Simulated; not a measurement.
# Ta2Si(101) (I4/mcm bulk, slab 8 Å thick) with one adsorbed Cl per surface cell: simulated STM

The task: relax Ta2Si(101) (I4/mcm bulk, slab 8 Å thick) with one adsorbed Cl per surface cell and compute the vacuum tail of its states by energy, as an STM tip samples it, and see how charge moves on adsorption.

Program: an electronic-structure code. Level of theory: DFT PBE, scalar-relativistic, plane waves, PAW. These are calculated values, not measurements.

## (1) The structure to begin with

The structure is triclinic, space group P1 (No. 1). Conventional cell: a = 5.044 Å, b = 5.044 Å, c = 28.591 Å, α = 90.00°, β = 90.00°, γ = 104.50°. Ta (site symmetry 1) has 3 Si at 2.63 Å and 1 Ta at 2.94 Å as nearest neighbours. Si (site symmetry 1) has 1 Si at 2.52 Å and 6 Ta at 2.63 Å as nearest neighbours. Around Ta (site symmetry 1) lie 3 Si at 2.63 Å and 2 Ta at 2.86 to 2.94 Å. Around Ta (site symmetry 1) lie 4 Si at 2.63 Å and 3 Ta at 2.86 to 2.94 Å. Si (site symmetry 1) has 2 Si at 2.52 Å and 8 Ta at 2.63 Å as nearest neighbours. Only part of the 16 independent sites is listed.

Coordinates:

```cif
data_structure
_symmetry_space_group_name_H-M 'P 1'
_symmetry_Int_Tables_number 1
_cell_length_a 5.0435
_cell_length_b 5.0435
_cell_length_c 28.5915
_cell_angle_alpha 90.000
_cell_angle_beta 90.000
_cell_angle_gamma 75.501
_cell_volume 704.13
loop_
_atom_site_label
_atom_site_type_symbol
_atom_site_fract_x
_atom_site_fract_y
_atom_site_fract_z
_atom_site_occupancy
Ta1 Ta 0.23425 0.56143 0.31478 1
Si1 Si 0.69964 0.69964 0.32659 1
Ta2 Ta 0.83785 0.16504 0.33840 1
Ta3 Ta 0.36120 0.03401 0.38312 1
Si2 Si 0.49941 0.49941 0.39493 1
Ta4 Ta 0.96480 0.63762 0.40674 1
Ta5 Ta 0.83377 0.16096 0.45147 1
Si3 Si 0.29917 0.29917 0.46328 1
Ta6 Ta 0.43738 0.76457 0.47509 1
Ta7 Ta 0.96072 0.63354 0.51981 1
Si4 Si 0.09893 0.09893 0.53162 1
Ta8 Ta 0.56433 0.23714 0.54343 1
Ta9 Ta 0.43330 0.76049 0.58815 1
Si5 Si 0.89869 0.89869 0.59996 1
Ta10 Ta 0.03690 0.36409 0.61177 1
Cl1 Cl 0.12297 0.00776 0.68522 1
```

Slab cut from the bulk at the bulk's listed lattice constants, lower half held.

## (2) Relaxing the atoms

The input, input.yaml:

```yaml
crystal:
  lattice:
    - [5.0435429, 0.0, 0.0]
    - [1.26275619, 4.88290608, 0.0]
    - [0.0, 0.0, 28.5914893562]
  atoms:
    - { symbol: Ta, position: [0.2342478, 0.56143422, 0.314778985] }
    - { symbol: Si, position: [0.69964408, 0.69964408, 0.326589599] }
    - { symbol: Ta, position: [0.83785394, 0.16504036, 0.338400213] }
    - { symbol: Ta, position: [0.36119694, 0.03401052, 0.3831220781] }
    - { symbol: Si, position: [0.4994068, 0.4994068, 0.394932692] }
    - { symbol: Ta, position: [0.96480307, 0.63761665, 0.406743306] }
    - { symbol: Ta, position: [0.83377324, 0.16095966, 0.4514651711] }
    - { symbol: Si, position: [0.29916951, 0.29916951, 0.4632757851] }
    - { symbol: Ta, position: [0.43737937, 0.76456579, 0.4750863991] }
    - { symbol: Ta, position: [0.96072237, 0.63353595, 0.5198082641] }
    - { symbol: Si, position: [0.09893223, 0.09893223, 0.5316188781] }
    - { symbol: Ta, position: [0.56432851, 0.23714209, 0.5434294921] }
    - { symbol: Ta, position: [0.43329867, 0.76048509, 0.5881513571] }
    - { symbol: Si, position: [0.89869495, 0.89869495, 0.5999619711] }
    - { symbol: Ta, position: [0.03690481, 0.36409123, 0.6117725851] }
    - { symbol: Cl, position: [0.1229661433, 0.00775709, 0.685221015], spin: 1.0 }
basis:
  ecutwfc: 420.0
  fft_grid_basis: typed
kpoints:
  mp_grid: { grid: [5, 5, 1] }
hamiltonian:
  xc: pbe
  pseudopotentials: { kind: paw }
scf:
  occupations: { method: gaussian, width: 0.1 }
output:
  forces: true
  eigenvalues: true
  populations: true
efield:
  axis: 3
  dipole_correction: true
  ramp_width: 0.04
magnetization:
  spin_polarized: true
relax:
  adjacent_minimum: "off"
  f_tol: 0.04
  max_steps: 40
  constraints: [{ sites: [0, 1, 2, 3, 4, 5, 6] }]
```

Launch:

```console
> dft run input.yaml --threads 4 --pin off --max-ram 8847MiB --backend cpu --events-out ev --progress --plain --runs-dir out
```

The log of the run:

```text
Warning: RAYON_NUM_THREADS=4 ignored (pool sized by the plan → 4); use --threads N
Engine: dft, x86_64-unknown-linux-gnu
Pseudopotentials: kind: paw
Pseudopotential: Ta, paw, valence charge 13, recommended cutoff 420 eV (normal), Ta.paw
Pseudopotential: Si, paw, valence charge 4, recommended cutoff 420 eV (normal), Si.paw
Pseudopotential: Cl, paw, valence charge 7, recommended cutoff 420 eV (normal), Cl.paw
Functional definition: PBE
  parameter kappa = 0.804
  parameter beta = 0.06672455060314922
  exchange = pbe_x(kappa = kappa, mu = beta*pi^2/3)
  correlation = pbe_c(beta = beta)
Crystal: 16 atoms, lattice volume = 704.127 Å³
Basis set: ecut = 420 eV, 13865 PW (Γ), exchange–correlation on 72×72×384 points (8 copies of the dense FFT grid, shifted against one another)
Bands: 95, of which v1, the nominal top of the filled ones, is band 79 counted from 1 (78 counted from 0)
Symmetry: 1 space group operations
k-points: 13 of 25 (time reversal used)
Non-local potential: Ta, projectors of the file, l = 0: 3, l = 1: 2, l = 2: 2, l = 3: 1
Non-local potential: Si, projectors of the file, l = 0: 2, l = 1: 2, l = 2: 2
Non-local potential: Cl, projectors of the file, l = 0: 2, l = 1: 2, l = 2: 2
PAW form: soft (Blöchl's): semilocal exchange-correlation on the pseudo side does not see the compensation charge
PAW one-centre angular grid: Ta, 590 points (default); XC on 64 Gauss nodes
PAW one-centre angular grid: Si, 110 points (default); XC on 64 Gauss nodes
PAW one-centre angular grid: Cl, 110 points (default); XC on 64 Gauss nodes
Initial density: superposition of atomic densities (neutral atoms: chi_scale 0, normalization atom)
Starting moments: Σ|m| = 1 μB on 1 of 16 sites
Initial wavefunctions: pseudopotential atomic-orbital guess
Functional: x = pbe(κ = 0.804, μ = 0.2195149727645171), c = pbe(β = 0.06672455060314922)
SCF iter   1: F=—  HF=-103590.242589 eV  |F-HF|=—  |Δ(HF+E_count)|=         —  Δρ=1.90e-2 (↑1.90e-2 ↓1.88e-2)  dr2=8.09e1  dr2_m=1.30e-1  M=0.179 μB ∫|m|=0.393 μB  β_m=0.37  ethr=3.10e-3  p=-0.000 e·Å  D=-3.60e-8 V/Å  ΔV_dip=0.00 eV  dr2_dipole=3.55e-1  V_vac-E_F(+/−)=7.10/7.10 eV  ⟨swp⟩=9.3  Hψ=13214  notcnv=0
Mixer restart at iter 1: flushing history
efield: sawtooth ramp at fractional position 0.9800 (placed from the atoms, in the widest stretch of the axis that holds none; the zero of the levels goes with the place), width 0.0400; the density the first Hamiltonian is built on has a dipole p = -0.000 e·Å; the dipole correction subtracts the counter field D = -3.60e-8 V/Å, which shifts the + side's vacuum level by +0.00 eV against the − side's; the planar-averaged density in the ramp window peaks in size at 1.2e-6 e/Å³
preconditioner: auto → LDOS  [metal: Δε(μ)=0.021 eV  Ē_g=5.781 eV  σ=0.100 eV  W_gap=0.12  n_scr=114 (ndim 8)  ℏωp=12.3 eV  f_vac=0.542  D(μ)=7.85/eV (n_scr^D=32)]
spin=Collinear: LDOS preconditioning applied to the charge; magnetization (m = ρ↑ − ρ↓) channel mixes plain (no charge-response kernel on spin).
SCF iter   2: F=—  HF=-103584.408875 eV  |F-HF|=—  |Δ(HF+E_count)|=    5.83e0  Δρ=1.20e-2 (↑1.20e-2 ↓1.15e-2)  dr2=1.98e1  dr2_m=7.20e-2  M=0.139 μB ∫|m|=0.294 μB  β_m=0.46  ethr=3.10e-3  p=-0.218 e·Å  D=-5.59e-2 V/Å  ΔV_dip=1.60 eV  dr2_dipole=3.36e-1  V_vac-E_F(+/−)=6.46/4.86 eV  ⟨swp⟩=4.0  Hψ=4697  notcnv=0  defer=209
density mixer auto → msr1: a metal under ldos (density of states about μ 1.29 of a free-electron gas's, 114 screened modes)
SCF iter   3: F=—  HF=-103582.952447 eV  |F-HF|=—  |Δ(HF+E_count)|=    1.46e0  Δρ=5.79e-3 (↑5.79e-3 ↓5.45e-3)  dr2=9.36e0  dr2_m=1.48e-2  M=0.057 μB ∫|m|=0.153 μB  β_m=0.69  ethr=3.10e-3  p=-0.365 e·Å  D=-9.38e-2 V/Å  ΔV_dip=2.68 eV  dr2_dipole=4.62e0  V_vac-E_F(+/−)=5.75/3.07 eV  ⟨swp⟩=4.7  Hψ=4766  notcnv=0  defer=209
SCF iter   4: F=—  HF=-103582.824493 eV  |F-HF|=—  |Δ(HF+E_count)|=   1.28e-1  Δρ=2.77e-3 (↑2.77e-3 ↓2.57e-3)  dr2=4.84e-1  dr2_m=4.76e-3  M=0.030 μB ∫|m|=0.086 μB  β_m=0.68  ethr=3.10e-3  p=-0.200 e·Å  D=-5.14e-2 V/Å  ΔV_dip=1.47 eV  dr2_dipole=4.08e-2  V_vac-E_F(+/−)=5.51/4.04 eV  ⟨swp⟩=4.4  Hψ=3291  notcnv=0  defer=170
SCF iter   5: F=—  HF=-103582.832820 eV  |F-HF|=—  |Δ(HF+E_count)|=   8.33e-3  Δρ=1.58e-3 (↑1.58e-3 ↓1.58e-3)  dr2=7.27e-1  dr2_m=1.08e-3  M=0.014 μB ∫|m|=0.046 μB  β_m=0.68  ethr=3.08e-4  p=-0.177 e·Å  D=-4.54e-2 V/Å  ΔV_dip=1.30 eV  dr2_dipole=1.96e-1  V_vac-E_F(+/−)=5.45/4.16 eV  ⟨swp⟩=2.1  Hψ=3493  notcnv=0  defer=172
SCF iter   6: F=—  HF=-103582.818069 eV  |F-HF|=—  |Δ(HF+E_count)|=   1.48e-2  Δρ=9.99e-4 (↑9.99e-4 ↓9.91e-4)  dr2=4.03e-1  dr2_m=2.41e-4  M=0.007 μB ∫|m|=0.027 μB  β_m=0.69  ethr=3.08e-4  p=-0.182 e·Å  D=-4.68e-2 V/Å  ΔV_dip=1.34 eV  dr2_dipole=1.35e-1  V_vac-E_F(+/−)=5.40/4.06 eV  ⟨swp⟩=1.2  Hψ=2476  notcnv=0  defer=172
SCF iter   7: F=—  HF=-103582.804001 eV  |F-HF|=—  |Δ(HF+E_count)|=         —  Δρ=4.30e-4 (↑4.17e-4 ↓4.30e-4)  dr2=8.80e-2  dr2_m=3.88e-5  M=0.002 μB ∫|m|=0.012 μB  β_m=0.69  ethr=2.56e-4  p=-0.201 e·Å  D=-5.17e-2 V/Å  ΔV_dip=1.48 eV  dr2_dipole=3.62e-2  V_vac-E_F(+/−)=5.38/3.90 eV  ⟨swp⟩=1.5  Hψ=2486  notcnv=0  defer=174
SCF iter   8: F=—  HF=-103582.801010 eV  |F-HF|=—  |Δ(HF+E_count)|=   2.99e-3  Δρ=1.58e-4 (↑1.51e-4 ↓1.58e-4)  dr2=1.15e-2  dr2_m=5.73e-6  M=0.001 μB ∫|m|=0.007 μB  β_m=0.84  ethr=5.61e-5  p=-0.212 e·Å  D=-5.46e-2 V/Å  ΔV_dip=1.56 eV  dr2_dipole=5.35e-3  V_vac-E_F(+/−)=5.38/3.82 eV  ⟨swp⟩=2.0  Hψ=3251  notcnv=0  defer=174
SCF iter   9: F=—  HF=-103582.800515 eV  |F-HF|=—  |Δ(HF+E_count)|=   4.95e-4  Δρ=4.58e-5 (↑4.33e-5 ↓4.58e-5)  dr2=5.21e-4  dr2_m=1.98e-7  M=0.001 μB ∫|m|=0.003 μB  β_m=0.74  ethr=7.33e-6  p=-0.220 e·Å  D=-5.65e-2 V/Å  ΔV_dip=1.62 eV  dr2_dipole=1.30e-4  V_vac-E_F(+/−)=5.38/3.76 eV  ⟨swp⟩=2.0  Hψ=2979  notcnv=0  defer=174
SCF iter  10: F=—  HF=-103582.800497 eV  |F-HF|=—  |Δ(HF+E_count)|=   1.83e-5  Δρ=1.29e-5 (↑1.29e-5 ↓1.16e-5)  dr2=2.95e-5  dr2_m=6.28e-8  M=0.001 μB ∫|m|=0.002 μB  β_m=0.77  ethr=3.32e-7  p=-0.221 e·Å  D=-5.69e-2 V/Å  ΔV_dip=1.63 eV  dr2_dipole=8.79e-6  V_vac-E_F(+/−)=5.38/3.75 eV  ⟨swp⟩=2.5  Hψ=3496  notcnv=0  defer=174
SCF iter  11: F=-103582.800495 eV  HF=-103582.800498 eV  |F-HF|=3.88e-6  |Δ(HF+E_count)|=   1.69e-6  Δρ=5.24e-6 (↑5.24e-6 ↓5.11e-6)  dr2=3.73e-6  dr2_m=1.46e-8  M=0.001 μB ∫|m|=0.001 μB  ethr=1.88e-8  p=-0.221 e·Å  D=-5.69e-2 V/Å  ΔV_dip=1.63 eV  dr2_dipole=1.18e-6  V_vac-E_F(+/−)=5.38/3.75 eV  ⟨swp⟩=19.2  Hψ=14501  notcnv=0
WARN: the starting moments were not kept: the SCF closed with an absolute magnetisation of 1.3e-3 μB, where they sum to 1 μB in size (1 site). That is at most 0.1 of that sum. Measured as dr2_m measures the in/out step, that magnetisation stands 6.6e-8 eV from none, at or under the dr2_threshold of 4.0e-5 eV: it is no larger than a step whose dr2_m would equal this threshold. The system may hold no moment; this SCF shows only that its start led to no more than that. To try another start: raise the starting moments (crystal.atoms[].spin, magnetization.per_species, magnetization.initial_magnetization, or on a non-collinear deck that types none of these the spinor_matrix: blocks that start its atoms; where the total moment is fixed, keep their sum and leave initial_magnetization as it is; typed ones take the place of any that the run laid by itself, positive ones on a crystal's lanthanoids without a Hubbard term where scf.initial_density.shell_occupations: [] is typed) or, if the notice of its spin-set hold's release reads "site moments contracting" or "site moments show no strong build", lengthen the hold (scf.mixing.spin_hold: { on: { confirm: 4 } }). Each may lead to a state that holds a moment. A second SCF, from the converged charge density, with the starting moments and any scf.initial_density.shell_occupations laid on it anew, would have followed, and was not run: the deck does not ask for one (magnetization.retry_lost_moments is false, the default). To let it run, set magnetization.retry_lost_moments: true and run the deck again, where that key's refused combinations let it; where memory then withholds it, that run's warning says so.
SCF 1 converged in 11 iterations: F = -103582.800495 eV  dr2 = 3.73e-6
relax step   1: F+E_penalty+E_count = -103582.80049457 eV  Δ(F+E_penalty+E_count) = +0.000e0 eV  max|allowed force component| = 1.046e0 eV/Å  Δτ_max = 0.0000 Å  (11 SCF iters, dr2 threshold 4.00e-5 eV, accepted)
[... from here on, the SCF cycles and remarks between the steps are left out ...]
relax step   2: F+E_penalty+E_count = -103583.17571250 eV  Δ(F+E_penalty+E_count) = -3.752e-1 eV  max|allowed force component| = 9.671e-1 eV/Å  Δτ_max = 0.1948 Å  (7 SCF iters, dr2 threshold 6.84e-5 eV, accepted)
relax step   3: F+E_penalty+E_count = -103583.41137338 eV  Δ(F+E_penalty+E_count) = -2.357e-1 eV  max|allowed force component| = 5.561e-1 eV/Å  Δτ_max = 0.1950 Å  (6 SCF iters, dr2 threshold 5.85e-5 eV, accepted)
relax step   4: F+E_penalty+E_count = -103583.56605947 eV  Δ(F+E_penalty+E_count) = -1.547e-1 eV  max|allowed force component| = 4.738e-1 eV/Å  Δτ_max = 0.1953 Å  (6 SCF iters, dr2 threshold 1.00e-4 eV, accepted)
relax step   5: F+E_penalty+E_count = -103583.67216966 eV  Δ(F+E_penalty+E_count) = -1.061e-1 eV  max|allowed force component| = 3.164e-1 eV/Å  Δτ_max = 0.1950 Å  (6 SCF iters, dr2 threshold 7.42e-5 eV, accepted)
relax step   6: F+E_penalty+E_count = -103583.74675389 eV  Δ(F+E_penalty+E_count) = -7.458e-2 eV  max|allowed force component| = 2.880e-1 eV/Å  Δτ_max = 0.1979 Å  (6 SCF iters, dr2 threshold 4.46e-5 eV, accepted)
relax step   7: F+E_penalty+E_count = -103583.80190133 eV  Δ(F+E_penalty+E_count) = -5.515e-2 eV  max|allowed force component| = 2.333e-1 eV/Å  Δτ_max = 0.2000 Å  (6 SCF iters, dr2 threshold 3.70e-5 eV, accepted)
relax step   8: F+E_penalty+E_count = -103583.84630874 eV  Δ(F+E_penalty+E_count) = -4.441e-2 eV  max|allowed force component| = 1.793e-1 eV/Å  Δτ_max = 0.1950 Å  (6 SCF iters, dr2 threshold 3.57e-5 eV, accepted)
relax step   9: F+E_penalty+E_count = -103583.87777179 eV  Δ(F+E_penalty+E_count) = -3.146e-2 eV  max|allowed force component| = 1.374e-1 eV/Å  Δτ_max = 0.2000 Å  (7 SCF iters, dr2 threshold 1.90e-5 eV, accepted)
relax step  10: F+E_penalty+E_count = -103583.89871316 eV  Δ(F+E_penalty+E_count) = -2.094e-2 eV  max|allowed force component| = 8.827e-2 eV/Å  Δτ_max = 0.1962 Å  (7 SCF iters, dr2 threshold 1.11e-5 eV, accepted)
relax step  11: F+E_penalty+E_count = -103583.90521065 eV  Δ(F+E_penalty+E_count) = -6.497e-3 eV  max|allowed force component| = 6.059e-2 eV/Å  Δτ_max = 0.1561 Å  (7 SCF iters, dr2 threshold 3.21e-6 eV, accepted)
relax step  12: F+E_penalty+E_count = -103583.90582569 eV  Δ(F+E_penalty+E_count) = -6.150e-4 eV  max|allowed force component| = 2.888e-2 eV/Å  Δτ_max = 0.0201 Å  (7 SCF iters, accepted)
SCF converged after 7 iterations
Magnetization: 0.0000 μB (78.5000 up, 78.5000 down)
Absolute magnetization: 0.0000 μB (∫|ρ↑−ρ↓|, with the PAW one-centre terms)
Spin contamination: 0.0000 ħ² per cell (⟨S²⟩ above its minimum at these occupations)
Per-site moments (μB) at R_I (Å): [(1.899434891184985e-6, 1.0858081819930558), (-4.0495916187866747e-8, 1.0410019839262687), (1.9704621845593213e-6, 1.085808198576791), (-2.9032112134961524e-7, 1.085808199301004), (-5.062548474120255e-8, 1.0410019839262687), (2.940812318827205e-7, 1.0858081718683485), (1.3036060051573884e-7, 1.085808199300433), (6.38216174449793e-9, 1.0455900951740302), (7.6358909688068e-7, 1.0861386651066094), (9.96013670445123e-7, 1.0810706927056026), (-4.40399374376155e-8, 1.0484637461710558), (4.806819288538681e-7, 1.0853999724718348), (1.7307636960307994e-6, 1.0743786059040208), (-1.2077139700491216e-8, 1.0711453483539322), (-5.453293041216428e-7, 0.9521931905608657), (3.509157306127562e-7, 0.9521931905608657)]
Free energy (F): -103583.905826 eV
Harris-Foulkes:  -103583.905826 eV  (|F-HF|=7.87e-9)
Internal energy: -103583.844400 eV  (E = F + TS)
E sigma→0 (E₀):  -103583.875113 eV
Entropy (-TS):   -0.061426 eV (-3.839 meV/atom)
Fermi energy:    3.343558 eV
Dipole field:    D = -0.054481 V/Å  (p = -0.211998 e·Å, saw-weighted, corrected)
Work function:   Φ+ = 5.3188 eV   Φ− = 3.7611 eV
Levels:          The Fermi level and band energies are counted from a zero that moves with the ramp; work functions are not
--- Per-component energies (eV) ---
  E_band       = -3190.062872
  E_kinetic    = 4018.841897
  E_local      = -178713.500707  (includes V_loc(G=0)·N_el)
  E_nonlocal   = 298.298902
  E_hartree    = 87372.707180
  E_xc         = -2567.438018
  E_vxc        = -2395.651266  (∫ρ·V_xc dr)
  E_paw        = -87187.530404  (= ΣΔE_a)
  E_vpaw       = -1137.047075  (= ΣTr[D̂ρ^β])
  E_aug_tail   = 0.001596  (compensation charges beyond the density's cutoff)
  E_efield     = 0.005775  (sawtooth field / dipole correction)
  E_vefield    = -6.429043  (∫n·V_field dr)
  E_ewald      = 73194.769379
  E_smearing   = -0.061426  (= −TS)
  E_closure    = -0.000000  (closes the sum)
  Σ components = -103583.905826   (vs F -103583.905826, Δ=0.00e0)
--- Forces (eV/Å), atoms counted from 1 ---
  atom   1  Ta    -0.55657398    -0.15966085     2.11054712
  atom   2  Si     0.16178993     0.07524397    -1.32639894
  atom   3  Ta     0.31440722     0.14240615     0.40821150
  atom   4  Ta    -0.37189376     0.33061976    -0.72746302
  atom   5  Si     0.09828068    -0.13164346    -0.33855390
  atom   6  Ta     0.28859236    -0.01865444    -0.23627361
  atom   7  Ta     0.06183476    -0.24440571     0.11116764
  atom   8  Si     0.00129283     0.00094073    -0.00286568
  atom   9  Ta     0.00093722    -0.00246796     0.00353095
  atom  10  Ta    -0.00416258     0.00666347     0.00626469
  atom  11  Si     0.00027583    -0.00219898     0.00569543
  atom  12  Ta     0.00426050    -0.00721312    -0.00677397
  atom  13  Ta     0.00215279     0.01271728     0.00816955
  atom  14  Si     0.00061563     0.02721348    -0.01435097
  atom  15  Ta    -0.00396546    -0.02887529     0.00467238
  atom  16  Cl     0.00216275    -0.00068979    -0.00552672
  max |Σ_I F_I| component: 5.25e-5 eV/Å
--- Band table (eV; the first three rows and the last of 26) ---
  k-point 0 ↑: bands = ["-64.8885", "-64.8875", "-64.5948", "-64.5527", "-64.4357", "-64.4134", "-64.3653", "-64.3584", "-64.3548", "-64.3237", "-31.5976", "-31.5791", "-31.3933", "-31.3285", "-31.3231", "-31.3146", "-31.2635", "-31.2288", "-31.2170", "-31.1811", "-31.1621", "-31.1347", "-31.0850", "-31.0719", "-31.0537", "-31.0357", "-31.0225", "-31.0067", "-30.9955", "-30.9471", "-30.9274", "-30.9111", "-30.8531", "-30.7781", "-30.7618", "-30.6514", "-30.5938", "-30.5777", "-30.5737", "-30.5283", "-12.1592", "-8.2147", "-7.1856", "-5.9017", "-4.6552", "-3.9953", "-1.7668", "-1.6680", "-1.5015", "-1.1102", "-0.9638", "-0.8488", "-0.7286", "-0.5031", "-0.2889", "-0.2439", "-0.1603", "0.1617", "0.3571", "0.4065", "0.6928", "0.9381", "1.0028", "1.0714", "1.0843", "1.1293", "1.2668", "1.3475", "1.3808", "1.7108", "1.7245", "2.0723", "2.2312", "2.3518", "2.5585", "2.8910", "3.0144", "3.3709", "3.4203", "3.7536", "3.8626", "4.0120", "4.2821", "4.5710", "4.6980", "4.8152", "4.8855", "5.0190", "5.0809", "5.1989", "5.3805", "5.5316", "5.5482", "5.5916", "5.8513"]
[... 3 lines left out ...]
--- Relaxed structure (12 steps of the walk, 12 accepted, 0 SCFs on fresh bases) ---
  F+E_penalty+E_count = -103583.90582569 eV   max|allowed force component| = 2.888e-2 eV/Å
  atoms:
    - { symbol: Ta, position: [0.23424779999999992, 0.56143422, 0.314778985] }
    - { symbol: Si, position: [0.6996440799999999, 0.6996440800000001, 0.326589599] }
    - { symbol: Ta, position: [0.8378539399999999, 0.16504036000000002, 0.338400213] }
    - { symbol: Ta, position: [0.36119693999999997, 0.03401052000000001, 0.3831220781] }
    - { symbol: Si, position: [0.4994068, 0.49940680000000004, 0.39493269200000003] }
    - { symbol: Ta, position: [0.9648030700000001, 0.6376166500000001, 0.406743306] }
    - { symbol: Ta, position: [0.83377324, 0.16095966000000003, 0.4514651711] }
    - { symbol: Si, position: [0.2989096496414106, 0.30075563074545314, 0.4639268579257326] }
    - { symbol: Ta, position: [0.44045917907244564, 0.7658272650254709, 0.4754728037918776] }
    - { symbol: Ta, position: [0.9599157512353974, 0.6373509760619048, 0.5198891670208322] }
    - { symbol: Si, position: [0.0978525265493985, 0.09955991254916423, 0.5328840559735938] }
    - { symbol: Ta, position: [0.5639781511756902, 0.24240706120721311, 0.5452863398508241] }
    - { symbol: Ta, position: [0.4346348754546093, 0.7551369305398642, 0.586597046838863] }
    - { symbol: Si, position: [0.8937195388207593, 0.9040889583391503, 0.6047069336403823] }
    - { symbol: Ta, position: [0.06378495158683643, 0.3754591936539244, 0.6120357986166698] }
    - { symbol: Cl, position: [0.17341296232061, 0.3369936385080174, 0.6905463501270385] }
--- Löwdin populations: 16 sites ---
  site symbol       q [e]    m [muB]
     0     Ta     12.6672     0.0000
     1     Si      4.3881     0.0000
     2     Ta     12.7489     0.0000
     3     Ta     12.7650    -0.0000
     4     Si      4.1313    -0.0000
     5     Ta     12.7430     0.0000
     6     Ta     12.7658     0.0000
     7     Si      4.1803    -0.0000
     8     Ta     12.7664     0.0000
     9     Ta     12.7507     0.0000
    10     Si      4.1863    -0.0000
    11     Ta     12.7713     0.0000
    12     Ta     12.6583     0.0000
    13     Si      4.3140     0.0000
    14     Ta     12.5284    -0.0000
    15     Cl      7.2351     0.0000
  spilling = 0.008917 (of n_electrons = 157.000000)
```

Run time: 3.5 min. Hardware: 4 threads of AMD EPYC 9R45 (Zen 5), shared host; peak memory 2.5 GiB.

The steps of the relaxation:

```
step  E - E(step 1) (eV/cell)  largest force component (eV/Å)
   1                   0.0000                          1.0463
   2                  -0.3752                          0.9671
   3                  -0.6109                          0.5561
   4                  -0.7656                          0.4738
   5                  -0.8717                          0.3164
   6                  -0.9463                          0.2880
   7                  -1.0014                          0.2333
   8                  -1.0458                          0.1793
   9                  -1.0773                          0.1374
  10                  -1.0982                          0.0883
  11                  -1.1047                          0.0606
  12                  -1.1053                          0.0289
```

Step 1 is the start.

The cell repeats along c, and a dipole correction in the vacuum removes the field between the copies.

Atoms 1, 2, 3, 4, 5, 6, 7, counted from 1, stay fixed.

This gives work function 5.32 eV (top face), 3.76 eV (bottom face); dipole along +c -0.212 e·Å per cell.

[end of part 1 of 4]
